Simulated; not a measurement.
# TaHBr2: one candidate of a structure search

Where does this trial cell of TaHBr2 go when cell and atoms are let free?

Program: an electronic-structure code. Level of theory: DFT PBE, scalar-relativistic, plane waves, PAW. These are calculated values, not measurements.

### 1 Starting point

The structure is trigonal, space group R3m (No. 160). Conventional cell: a = 4.362 Å, b = 4.362 Å, c = 21.335 Å, α = 90.00°, β = 90.00°, γ = 120.00°. Around Ta (site symmetry 3m) lie 4 Br at 2.57 to 2.64 Å. H (site symmetry 3m) has 4 Br at 2.71 to 2.76 Å as nearest neighbours. Br (site symmetry 3m) has 1 Ta at 2.57 Å as nearest neighbours. Around Br (site symmetry 3m) lie 3 Ta at 2.64 Å.

Coordinates:

```
CELL_PARAMETERS angstrom
2.18094 1.25916 7.11150
-2.18094 1.25916 7.11150
0.00000 -2.51833 7.11150
ATOMIC_POSITIONS crystal
Ta 0.12526 0.12526 0.12526
H 0.62469 0.62469 0.62469
Br 0.00491 0.00491 0.00491
Br 0.49513 0.49513 0.49513
```

The cell is invented: species swapped into a database cell of In2SbAs (R3m, No. 160), with Br on the In sites, H on the Sb sites and Ta on the As sites. The dimensions are guesses.

### 2 The guess as it stands, on a coarse mesh

input.yaml

```yaml
crystal:
  lattice:
    - [2.18093733, 1.25916476, 7.1115033]
    - [-2.18093733, 1.25916476, 7.1115033]
    - [0.0, -2.51832951, 7.1115033]
  atoms:
    - { symbol: Ta, position: [0.125265, 0.125265, 0.125265] }
    - { symbol: H, position: [0.62469101, 0.62469101, 0.62469101] }
    - { symbol: Br, position: [0.00491101, 0.00491101, 0.00491101] }
    - { symbol: Br, position: [0.49513298, 0.49513298, 0.49513298] }
basis:
  ecutwfc: 420
kpoints:
  mp_grid: { grid: [6, 6, 6] }
hamiltonian:
  xc: pbe
scf:
  occupations: { method: gaussian, width: 0.1 }
  lower_state_search: "off"
output:
  forces: true
  stress: true
  eigenvalues: true
```

Started as:

```console
$ dft run input.yaml --threads 1 --pin off --max-ram 2560MiB --backend cpu --events-out ev --progress --plain --runs-dir out
```

Standard output (excerpt; [...] marks lines left out):

```text
Warning: RAYON_NUM_THREADS=1 ignored (pool sized by the plan → 1); use --threads N
[...]
Pseudopotentials: kind: paw
Pseudopotential: Ta, paw, valence charge 13, recommended cutoff 420 eV (normal), Ta.paw
Pseudopotential: H, paw, valence charge 1, recommended cutoff 420 eV (normal), H.paw
Pseudopotential: Br, paw, valence charge 7, recommended cutoff 420 eV (normal), Br.paw
Functional definition: PBE
[...]
Crystal: 4 atoms, lattice volume = 117.176 Å³
Basis set: ecut = 420 eV, 2297 PW (Γ), FFT grids on a1−a3, a2−a3, a3, exchange–correlation on 60×60×108 points (8 copies of the dense FFT grid, shifted against one another)
Bands: 18, of which v1, the nominal top of the filled ones, is band 14 counted from 1 (13 counted from 0)
[...]
E sigma→0 (E₀):  -15510.694652 eV
Entropy (-TS):   -0.030857 eV (-7.714 meV/atom)
Fermi energy:    4.482642 eV
[...]
--- Forces (eV/Å), atoms counted from 1 ---
  atom   1  Ta    -0.00000000    -0.00000000    -1.84928589
  atom   2  H      0.00000000     0.00000000     0.01172993
  atom   3  Br     0.00000000     0.00000000     1.86774043
  atom   4  Br     0.00000000    -0.00000000    -0.03016273
[...]
--- Stress (GPa, compression-positive) ---
       -5.610947      -0.000000      -0.000000
       -0.000000      -5.610947      -0.000000
       -0.000000      -0.000000      -6.820762
  P = ⅓ Tr σ = -6.0142 GPa (-60.142 kbar)
--- Band table (eV; the first three rows and the last of 32) ---
  k-point 0: bands = ["-64.6202", "-31.2337", "-31.0719", "-31.0719", "-13.1989", "-11.1049", "-1.7663", "-1.7663", "-1.3997", "-0.0896", "1.5558", "1.5558", "3.3744", "4.4839", "4.4839", "4.9652", "6.0520", "6.8373"]
[...]
```

Run time: 6.7 s. Hardware: 1 thread of Arm Neoverse V1, shared host; peak memory 0.34 GiB.

From the probe: pressure -6.0 GPa, largest force 1.87 eV/Å, gap on this mesh none (metal). A guess like this is first relaxed loosely on the coarse mesh.

### 3 Spin check on a coarse mesh

input.yaml: that of step 2 with these lines changed.

```diff
@@ -6,3 +6,3 @@
   atoms:
-    - { symbol: Ta, position: [0.125265, 0.125265, 0.125265] }
+    - { symbol: Ta, position: [0.125265, 0.125265, 0.125265], spin: 1.0 }
     - { symbol: H, position: [0.62469101, 0.62469101, 0.62469101] }
@@ -23 +23,4 @@
   eigenvalues: true
+  populations: true
+magnetization:
+  spin_polarized: true
```

Started as:

```console
$ dft run input.yaml --threads 1 --pin off --max-ram 2560MiB --backend cpu --events-out ev --progress --plain --runs-dir out
```

Standard output (excerpt; [...] marks lines left out):

```text
[...]
SCF converged after 18 iterations
Magnetization: 1.1749 μB (14.5875 up, 13.4125 down)
Absolute magnetization: 2.8049 μB (∫|ρ↑−ρ↓|, with the PAW one-centre terms)
Spin contamination: 0.8019 ħ² per cell (⟨S²⟩ above its minimum at these occupations)
[...]
  k-point 0 ↑: bands = ["-64.5887", "-31.3186", "-31.1885", "-31.1885", "-13.1750", "-10.7496", "-1.8257", "-1.8257", "-1.3874", "0.0945", "1.7713", "1.7713", "3.7135", "4.0399", "4.0399", "5.7257", "5.9306", "6.6731", "6.6731"]
[...]
--- Löwdin populations: 4 sites ---
  site symbol       q [e]    m [muB]
     0     Ta     12.5655     1.9056
     1      H      1.1316    -0.7615
     2     Br      7.1489    -0.0117
     3     Br      6.9252    -0.0242
  spilling = 0.008167 (of n_electrons = 28.000000)
```

It took 25 s on 1 thread of Arm Neoverse V1, shared host; peak memory 0.4 GiB.

Site by site:

```csv
atom,moment in the atom's sphere (μB),Löwdin electrons
Ta1,1.08,12.57
H2,-0.65,1.13
Br3,-0.04,7.15
Br4,-0.01,6.93
```

The Löwdin counts miss 0.23 of the 28 electrons, which the atomic orbitals do not span, so they are no charges.

The same cell is solved with trial moments on Ta. The largest site moment that stays is 1.08 μB and the cell's total 1.17 μB. The workflow keeps spin only above 0.25 μB on a site, so spin is kept from here on.

(Continued in part 2 of 3.)
